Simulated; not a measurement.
# HfZr2Te6: further runs on a relaxed guess, part 2 of 2

The task, for HfZr2Te6: compute bands, density of states and charges and see how the gap depends on the functional.

DFT PBE, scalar-relativistic, plane waves, PAW.

## Step 3: The same geometry with PBEsol

File input.yaml:

```yaml
crystal:
  lattice:
    - [3.9714759408, 0.0, 0.0]
    - [-1.9857379704, 3.4393990553, 0.0]
    - [0.0, 0.0, 21.3606188334]
  atoms:
    - { symbol: Zr, position: [0.0, 0.0, 0.8345985922] }
    - { symbol: Zr, position: [0.0, 0.0, 0.1654014078] }
    - { symbol: Hf, position: [0.0, 0.0, 0.5] }
    - { symbol: Te, position: [0.3333333333, 0.6666666667, 0.9189233979] }
    - { symbol: Te, position: [0.3333333333, 0.6666666667, 0.2498087031] }
    - { symbol: Te, position: [0.3333333333, 0.6666666667, 0.5831101661] }
    - { symbol: Te, position: [0.6666666667, 0.3333333333, 0.0810766021] }
    - { symbol: Te, position: [0.6666666667, 0.3333333333, 0.4168898339] }
    - { symbol: Te, position: [0.6666666667, 0.3333333333, 0.7501912969] }
basis:
  ecutwfc: 420
kpoints:
  mp_grid: { grid: [12, 12, 2] }
  band_path:
    path:
      - [[0.0, 0.0, 0.0], [0.5, 0.0, 0.0], [0.33333333, 0.33333333, 0.0], [0.0, 0.0, 0.0], [0.0, 0.0, 0.5], [0.5, 0.0, 0.5], [0.33333333, 0.33333333, 0.5], [0.0, 0.0, 0.5]]
      - [[0.5, 0.0, 0.5], [0.5, 0.0, 0.0]]
      - [[0.33333333, 0.33333333, 0.5], [0.33333333, 0.33333333, 0.0]]
    npoints: 14
hamiltonian:
  xc: pbesol
scf:
  occupations: { method: gaussian, width: 0.1 }
  n_extra_bands: 22
output:
  forces: true
  stress: true
  eigenvalues: true
  populations: true
  dos: { projected: true, de: 0.02, nscf_kmesh: { grid: [15, 15, 3] } }
  bader: true
  write_density: true
  write_potential: true
  elf: true
  volumetric_format: npy
```

Run with:

```bash
$ dft run input.yaml --threads 1 --pin off --max-ram 2560MiB --backend cpu --events-out ev --progress --plain --runs-dir out
```

The log of the run:

```text
Warning: RAYON_NUM_THREADS=1 ignored (pool sized by the plan → 1); use --threads N
scf.n_extra_bands = 22 over 73 filled bands (N_el = 146.0): the run solves 95 bands
Engine: dft, x86_64-unknown-linux-gnu
Pseudopotentials: kind: paw
Pseudopotential: Zr, paw, valence charge 12, recommended cutoff 420 eV (normal), Zr.paw
Pseudopotential: Hf, paw, valence charge 26, recommended cutoff 420 eV (normal), Hf.paw
Pseudopotential: Te, paw, valence charge 16, recommended cutoff 420 eV (normal), Te.paw
Functional definition: PBEsol
  exchange = pbesol_x
  correlation = pbesol_c
Crystal: 9 atoms, lattice volume = 291.775 Å³
Basis set: ecut = 420 eV, 5747 PW (Γ), exchange–correlation on 54×54×288 points (8 copies of the dense FFT grid, shifted against one another)
Bands: 95, of which v1, the nominal top of the filled ones, is band 73 counted from 1 (72 counted from 0)
Symmetry: 12 space group operations
Space group: P-3m1 (ITA 164), of the structure as read, at distance tolerance 6.6e-5 Å
k-points: 38 of 288
Non-local potential: Zr, projectors of the file, l = 0: 3, l = 1: 2, l = 2: 2, l = 3: 2
Non-local potential: Hf, projectors of the file, l = 0: 3, l = 1: 2, l = 2: 2, l = 3: 3
Non-local potential: Te, projectors of the file, l = 0: 2, l = 1: 2, l = 2: 2, l = 3: 2
PAW form: soft (Blöchl's): semilocal exchange-correlation on the pseudo side does not see the compensation charge
PAW frozen core: Zr, regenerated for the run's functional, and the local potential with it (the file was generated under x = pbe(κ = 0.804, μ = 0.2195149727645171), c = pbe(β = 0.06672455060314922))
PAW frozen core: Hf, regenerated for the run's functional, and the local potential with it (the file was generated under x = pbe(κ = 0.804, μ = 0.2195149727645171), c = pbe(β = 0.06672455060314922))
PAW frozen core: Te, regenerated for the run's functional, and the local potential with it (the file was generated under x = pbe(κ = 0.804, μ = 0.2195149727645171), c = pbe(β = 0.06672455060314922))
PAW one-centre angular grid: Zr, 590 points (default); XC on 64 Gauss nodes
PAW one-centre angular grid: Hf, 590 points (default); XC on 64 Gauss nodes
PAW one-centre angular grid: Te, 590 points (default); XC on 64 Gauss nodes
Initial density: superposition of atomic densities (neutral atoms: chi_scale 0, normalization atom), corrected by the library's trained network
Initial wavefunctions: pseudopotential atomic-orbital guess
Functional: x = pbesol(κ = 0.804, μ = 0.12345679012345678), c = pbesol(β = 0.046)
SCF iter   1: F=—  HF=-65271.916991 eV  |F-HF|=—  |Δ(HF+E_count)|=         —  Δρ=2.60e-3  dr2=2.05e-2  ethr=1.77e-3  ⟨swp⟩=6.0  Hψ=13493  notcnv=0  defer=76
preconditioner: auto → LDOS  [metal: Δε(μ)=0.035 eV  Ē_g=9.819 eV  σ=0.100 eV  W_gap=0.19  n_scr=82 (ndim 8)  ℏωp=17.1 eV  f_vac=0.070  D(μ)=2.88/eV (n_scr^D=8)  β→1.0]
SCF iter   2: F=—  HF=-65271.917132 eV  |F-HF|=—  |Δ(HF+E_count)|=   1.42e-4  Δρ=1.09e-3  dr2=6.39e-3  ethr=1.40e-5  ⟨swp⟩=2.0  Hψ=6862  notcnv=0  defer=107
SCF iter   3: F=—  HF=-65271.914536 eV  |F-HF|=—  |Δ(HF+E_count)|=   2.60e-3  Δρ=2.94e-4  dr2=6.12e-4  ethr=4.38e-6  ⟨swp⟩=2.0  Hψ=5768  notcnv=0  defer=107
SCF iter   4: F=—  HF=-65271.914457 eV  |F-HF|=—  |Δ(HF+E_count)|=   7.90e-5  Δρ=1.12e-4  dr2=8.19e-5  ethr=4.19e-7  ⟨swp⟩=2.0  Hψ=5386  notcnv=0  defer=107
SCF iter   5: F=—  HF=-65271.914554 eV  |F-HF|=—  |Δ(HF+E_count)|=   9.71e-5  Δρ=2.25e-5  dr2=3.01e-6  ethr=5.61e-8  ⟨swp⟩=2.1  Hψ=5402  notcnv=0  defer=107
SCF iter   6: F=-65271.914554 eV  HF=-65271.914554 eV  |F-HF|=7.47e-8  |Δ(HF+E_count)|=   4.31e-7  Δρ=7.11e-6  dr2=9.09e-8  ethr=6.85e-11  ⟨swp⟩=14.2  Hψ=28200  notcnv=0
SCF 1 converged in 6 iterations: F = -65271.914554 eV  dr2 = 9.09e-8
NSCF: frozen V_eff on 129 k-points
NSCF: frozen V_eff on 73 k-points
SCF converged after 6 iterations
Free energy (F): -65271.914554 eV
Harris-Foulkes:  -65271.914554 eV  (|F-HF|=7.47e-8)
Internal energy: -65271.900555 eV  (E = F + TS)
E sigma→0 (E₀):  -65271.907555 eV
Entropy (-TS):   -0.013999 eV (-1.555 meV/atom)
Fermi energy:    9.126976 eV
--- Per-component energies (eV) ---
  E_band       = -2081.192186
  E_kinetic    = 2166.280054
  E_local      = -20985.716753  (includes V_loc(G=0)·N_el)
  E_nonlocal   = -2922.863618
  E_hartree    = 10976.712040
  E_xc         = -1356.303388
  E_vxc        = -1268.375272  (∫ρ·V_xc dr)
  E_paw        = -40115.508809  (= ΣΔE_a)
  E_vpaw       = -1023.939601  (= ΣTr[D̂ρ^β])
  E_aug_tail   = -0.001138  (compensation charges beyond the density's cutoff)
  E_ewald      = -13038.330368
  E_core_change = 3.831424  (= ΣΔE_core)
  E_smearing   = -0.013999  (= −TS)
  E_closure    = 0.000000  (closes the sum)
  Σ components = -65271.914554   (vs F -65271.914554, Δ=0.00e0)
--- Forces (eV/Å), atoms counted from 1 ---
  atom   1  Zr     0.00000000     0.00000000     0.00062325
  atom   2  Zr     0.00000000    -0.00000000    -0.00062325
  atom   3  Hf     0.00000000     0.00000000     0.00000000
  atom   4  Te     0.00000000     0.00000000    -0.18752412
  atom   5  Te    -0.00000000     0.00000000    -0.19913875
  atom   6  Te     0.00000000     0.00000000    -0.22374789
  atom   7  Te     0.00000000    -0.00000000     0.18752412
  atom   8  Te     0.00000000    -0.00000000     0.22374789
  atom   9  Te    -0.00000000    -0.00000000     0.19913875
  max |Σ_I F_I| component: 5.55e-17 eV/Å
--- Stress (GPa, compression-positive) ---
       -2.690382       0.000000      -0.000000
       -0.000000      -2.690382       0.000000
       -0.000000      -0.000000      -2.474090
  P = ⅓ Tr σ = -2.6183 GPa (-26.183 kbar)
--- Band table (eV; the first three rows and the last of 38) ---
  k-point 0: bands = ["-53.7552", "-40.3824", "-40.3824", "-27.1709", "-27.1709", "-27.1675", "-27.1675", "-27.1515", "-27.1515", "-27.1507", "-27.1507", "-27.1425", "-27.1420", "-27.1076", "-27.1076", "-27.1071", "-27.1071", "-27.0961", "-27.0961", "-27.0961", "-27.0961", "-27.0895", "-27.0895", "-27.0892", "-27.0892", "-27.0799", "-27.0794", "-27.0772", "-27.0772", "-27.0772", "-27.0772", "-27.0665", "-27.0665", "-22.3588", "-22.3555", "-22.3555", "-18.4148", "-18.4148", "-18.3783", "-18.3783", "-18.3783", "-18.3783", "-3.7578", "-3.7347", "-3.7340", "-3.7205", "-3.7205", "-3.7146", "-3.7146", "-2.8318", "-2.5397", "-2.4392", "-1.8517", "-1.7832", "-1.5673", "4.3689", "4.9755", "5.2092", "7.1127", "7.1127", "7.1972", "7.1972", "7.2152", "7.2152", "7.4070", "7.4278", "8.9092", "9.4623", "9.4623", "9.5315", "9.5315", "9.6251", "9.6251", "9.7878", "9.8525", "9.8525", "9.8582", "9.8582", "10.0509", "10.0509", "10.3043", "10.3433", "12.8164", "12.8164", "12.9968", "12.9968", "13.2549", "13.2549", "13.4277", "13.6287", "13.7999", "13.8862", "14.6174", "14.7860", "16.5188"]
  k-point 1: bands = ["-53.7552", "-40.3824", "-40.3824", "-27.1709", "-27.1709", "-27.1675", "-27.1675", "-27.1515", "-27.1515", "-27.1507", "-27.1507", "-27.1425", "-27.1420", "-27.1076", "-27.1076", "-27.1071", "-27.1071", "-27.0962", "-27.0962", "-27.0961", "-27.0961", "-27.0895", "-27.0895", "-27.0892", "-27.0892", "-27.0799", "-27.0794", "-27.0772", "-27.0772", "-27.0772", "-27.0772", "-27.0665", "-27.0665", "-22.3588", "-22.3555", "-22.3555", "-18.4148", "-18.4148", "-18.3783", "-18.3783", "-18.3783", "-18.3783", "-3.7578", "-3.7347", "-3.7340", "-3.7205", "-3.7205", "-3.7147", "-3.7147", "-2.8300", "-2.5608", "-2.4100", "-1.9202", "-1.6874", "-1.6045", "4.4537", "4.7085", "5.4711", "6.8944", "7.1130", "7.1130", "7.1955", "7.1955", "7.2167", "7.2167", "8.2867", "8.3624", "9.4514", "9.4514", "9.5572", "9.5572", "9.6101", "9.6101", "9.8524", "9.8524", "9.8583", "9.8583", "10.0339", "10.0510", "10.0510", "10.1308", "10.3908", "12.8388", "12.8388", "12.9607", "12.9607", "13.2692", "13.2692", "13.6105", "13.6271", "13.8171", "13.9177", "14.0139", "15.2109", "16.5186"]
  k-point 2: bands = ["-53.7551", "-40.3820", "-40.3820", "-27.1707", "-27.1706", "-27.1677", "-27.1673", "-27.1517", "-27.1515", "-27.1507", "-27.1506", "-27.1424", "-27.1418", "-27.1075", "-27.1073", "-27.1071", "-27.1069", "-27.0961", "-27.0961", "-27.0959", "-27.0959", "-27.0896", "-27.0895", "-27.0893", "-27.0892", "-27.0797", "-27.0792", "-27.0772", "-27.0772", "-27.0772", "-27.0772", "-27.0664", "-27.0664", "-22.3602", "-22.3574", "-22.3565", "-18.4129", "-18.4128", "-18.3856", "-18.3856", "-18.3799", "-18.3799", "-3.7571", "-3.7353", "-3.7330", "-3.7209", "-3.7204", "-3.7160", "-3.7145", "-2.7604", "-2.4747", "-2.3757", "-1.8249", "-1.7562", "-1.5479", "4.4583", "5.0477", "5.2768", "6.7657", "6.8043", "6.9752", "7.1333", "7.2155", "7.2415", "7.7261", "7.7637", "8.6697", "8.7666", "8.8186", "8.9637", "9.0710", "9.1466", "9.1891", "9.7805", "9.9356", "10.0349", "10.2430", "10.2571", "10.2809", "10.4197", "10.6457", "10.7390", "12.4540", "12.5446", "12.7519", "12.7834", "12.8913", "13.2002", "13.8543", "14.2186", "14.3082", "14.3666", "14.9676", "15.1502", "16.0839"]
  k-point 37: bands = ["-53.7535", "-40.3760", "-40.3760", "-27.1703", "-27.1668", "-27.1668", "-27.1655", "-27.1520", "-27.1520", "-27.1512", "-27.1506", "-27.1395", "-27.1395", "-27.1057", "-27.1052", "-27.1050", "-27.1050", "-27.0938", "-27.0938", "-27.0937", "-27.0937", "-27.0900", "-27.0900", "-27.0895", "-27.0887", "-27.0785", "-27.0785", "-27.0771", "-27.0771", "-27.0765", "-27.0765", "-27.0639", "-27.0639", "-22.4034", "-22.4034", "-22.3356", "-18.4520", "-18.4520", "-18.4519", "-18.4519", "-18.3815", "-18.3815", "-3.7478", "-3.7450", "-3.7223", "-3.7223", "-3.7213", "-3.7213", "-3.7149", "-1.3112", "-1.3112", "-1.1879", "-1.1879", "-1.1772", "-1.1772", "4.9128", "5.4435", "5.4639", "5.4639", "5.6120", "5.6299", "5.6299", "5.6850", "5.6850", "6.5029", "6.8268", "6.9171", "6.9171", "6.9555", "6.9720", "6.9720", "7.1544", "7.1544", "10.6287", "10.6302", "10.6514", "10.7213", "10.7213", "11.0198", "11.0198", "11.2124", "11.2124", "12.4671", "12.4671", "12.6480", "12.6480", "13.2033", "13.2033", "13.4466", "13.7702", "15.1939", "15.1939", "15.3802", "15.4304", "16.1822"]
--- Löwdin populations: 9 sites ---
  site symbol       q [e]
     0     Zr     11.5595
     1     Zr     11.5595
     2     Hf     25.5822
     3     Te     16.1449
     4     Te     16.1525
     5     Te     16.1215
     6     Te     16.1449
     7     Te     16.1215
     8     Te     16.1525
  spilling = 0.003157 (of n_electrons = 146.000000)
--- Bader charges: 9 sites ---
  site symbol  charge [e]  shift [e]
     0     Zr      1.5851     0.0001
     1     Zr      1.5852     0.0001
     2     Hf      1.6420     0.0002
     3     Te     -0.7927     0.0000
     4     Te     -0.7978     0.0000
     5     Te     -0.8155     0.0001
     6     Te     -0.7928     0.0000
     7     Te     -0.8155     0.0001
     8     Te     -0.7978     0.0000
  estimated error of the sums over rays = 8.1e-4 e
```

Run time: 6.9 min. Hardware: 1 thread of Intel Xeon Platinum 8259CL at 2.50GHz (Skylake/Cascade Lake), shared host; peak memory 2.1 GiB.

Site by site:

| atom | Löwdin electrons | Bader charge (e) | Bader volume (Å³) |
| --- | --- | --- | --- |
| Zr1 | 11.56 | +1.59 | 16.0 |
| Zr2 | 11.56 | +1.59 | 16.0 |
| Hf3 | 25.58 | +1.64 | 15.9 |
| Te4 | 16.14 | -0.79 | 40.3 |
| Te5 | 16.15 | -0.80 | 41.0 |
| Te6 | 16.12 | -0.82 | 40.6 |
| Te7 | 16.14 | -0.79 | 40.3 |
| Te8 | 16.12 | -0.82 | 40.6 |
| Te9 | 16.15 | -0.80 | 41.0 |

The Löwdin counts miss 0.46 of the 146 electrons, which the atomic orbitals do not span, so they are no charges.

From bands.tsv, the levels nearest the Fermi level at the path's corners, in eV from the Fermi level:

| point | band 70 | band 71 | band 72 | band 73 | band 74 | band 75 | band 76 | band 77 |
| --- | --- | --- | --- | --- | --- | --- | --- | --- |
| Γ | 0.41 | 0.41 | 0.50 | 0.50 | 0.66 | 0.73 | 0.73 | 0.73 |
| M | -1.40 | -1.08 | -0.87 | -0.77 | -0.11 | -0.06 | 0.07 | 2.04 |
| K | -2.06 | -2.06 | -2.02 | -2.02 | 1.50 | 1.51 | 1.52 | 1.65 |
| Γ | 0.41 | 0.41 | 0.50 | 0.50 | 0.66 | 0.73 | 0.73 | 0.73 |
| A | 0.43 | 0.43 | 0.48 | 0.48 | 0.72 | 0.72 | 0.73 | 0.73 |
| L | -1.20 | -1.06 | -0.91 | -0.75 | -0.18 | 0.02 | 0.05 | 2.04 |
| H | -2.15 | -2.15 | -1.97 | -1.97 | 1.50 | 1.50 | 1.52 | 1.59 |
| A | 0.43 | 0.43 | 0.48 | 0.48 | 0.72 | 0.72 | 0.73 | 0.73 |
| L | -1.20 | -1.06 | -0.91 | -0.75 | -0.18 | 0.02 | 0.05 | 2.04 |
| M | -1.40 | -1.08 | -0.87 | -0.77 | -0.11 | -0.06 | 0.07 | 2.04 |
| H | -2.15 | -2.15 | -1.97 | -1.97 | 1.50 | 1.50 | 1.52 | 1.59 |
| K | -2.06 | -2.06 | -2.02 | -2.02 | 1.50 | 1.51 | 1.52 | 1.65 |

Counts of states by energy window (eV from the Fermi level), total and by projection:

| from | to | total | Zr 4d | Hf 5d | Te 5p |
| --- | --- | --- | --- | --- | --- |
| -5 | -4 | 3.37 | 0.29 | 0.27 | 2.15 |
| -4 | -3 | 8.03 | 0.95 | 0.41 | 5.94 |
| -3 | -2 | 11.66 | 2.12 | 1.19 | 7.81 |
| -2 | -1 | 9.76 | 1.52 | 0.53 | 7.27 |
| -1 | 0 | 3.13 | 0.52 | 0.17 | 2.33 |
| 0 | 1 | 5.04 | 2.57 | 1.14 | 1.07 |
| 1 | 2 | 7.20 | 3.88 | 1.31 | 1.72 |
| 2 | 3 | 6.74 | 3.16 | 2.07 | 0.98 |
| 3 | 4 | 8.82 | 2.90 | 1.27 | 2.91 |
| 4 | 5 | 4.65 | 0.62 | 0.64 | 1.10 |

The solved bands begin to run out at 5.5 eV, so nothing above is shown.

Below -5 eV lie 110 or so more states.

Density in a lattice plane of the grid's cell (edges 3.97 and 21.36 Å, at 0.000 of the third edge), which holds Zr and Hf.

Values in e/Å³, 12 rows by 6 columns:
```
 0.08  0.12  0.26  0.38  0.26  0.12
 2.82  2.52  0.17  0.11  0.17  2.52
 0.07  0.11  0.25  0.38  0.25  0.11
 0.01  0.01  0.03  0.04  0.03  0.01
 0.07  0.12  0.25  0.38  0.26  0.12
33.97  5.68  0.18  0.12  0.18  5.68
 0.07  0.12  0.26  0.38  0.25  0.12
 0.01  0.01  0.03  0.04  0.03  0.01
 0.07  0.11  0.25  0.38  0.25  0.11
 2.82  2.52  0.17  0.11  0.17  2.52
 0.08  0.12  0.26  0.38  0.26  0.12
 0.01  0.01  0.03  0.04  0.03  0.01
```
Columns run along the first of these edges and rows up along the second, over one cell in 6 and 12 even steps from the bottom left corner. Atoms in the plane (fractional): Zr at (0.00, 0.83), Zr at (0.00, 0.17), Hf at (0.00, 0.50).

ELF in the same plane.

Values, 12 rows by 6 columns:
```
0.11 0.35 0.65 0.57 0.65 0.35
0.01 0.78 0.10 0.27 0.10 0.78
0.11 0.35 0.65 0.57 0.65 0.35
0.01 0.01 0.04 0.06 0.04 0.01
0.11 0.35 0.65 0.57 0.65 0.35
0.77 0.73 0.10 0.29 0.10 0.73
0.11 0.35 0.65 0.57 0.65 0.35
0.01 0.01 0.04 0.06 0.04 0.01
0.11 0.35 0.65 0.57 0.65 0.35
0.01 0.78 0.10 0.27 0.10 0.78
0.11 0.35 0.65 0.57 0.65 0.35
0.00 0.02 0.04 0.06 0.04 0.02
```
Columns run along the first of these edges and rows up along the second, over one cell in 6 and 12 even steps from the bottom left corner. Atoms in the plane (fractional): Zr at (0.00, 0.83), Zr at (0.00, 0.17), Hf at (0.00, 0.50).

Both are smooth fields of the valence electrons: close to the nuclei they are not physical.

The highest ELF values outside the cores: 0.80 beside Te, off the lines to its neighbours, 1.3 Å from Te.

## Step 4: Comparison of the levels of theory

| level | gap (eV) | pressure (GPa) | CPU time | against the first |
| --- | --- | --- | --- | --- |
| PBE | 0.00 | 0.0 | 5.5 min | × 1 |
| PBEsol | 0.00 | -2.6 | 6.8 min | × 1.2 |

All at the geometry relaxed with the first.

## Step 5: Results

The summary covers parts 1 to 2.

| quantity | value |
| --- | --- |
| gap | none (metal) |
| states at the Fermi level | 2.01 per eV per cell |
| Bader charges | Zr +1.62, Hf +1.69, Te -0.84 to -0.81 e |
| gap (PBEsol) | none (metal) |
| states at the Fermi level (PBEsol) | 2.12 per eV per cell |
| Bader charges (PBEsol) | Zr +1.59, Hf +1.64, Te -0.82 to -0.79 e |

What this shows: There is no gap at this level. Of the projected weight within 0.25 eV of the Fermi level, the largest part is Zr 4d (44 %) and Te 5p (39 %). Charge transfer between the atoms is strong (Bader charges up to 1.7 e). All levels find a metal. At this fixed cell PBEsol gives -2.6 GPa, so it would relax to a smaller volume. These runs have no spin-orbit coupling; with Hf, Te it would split and shift bands.
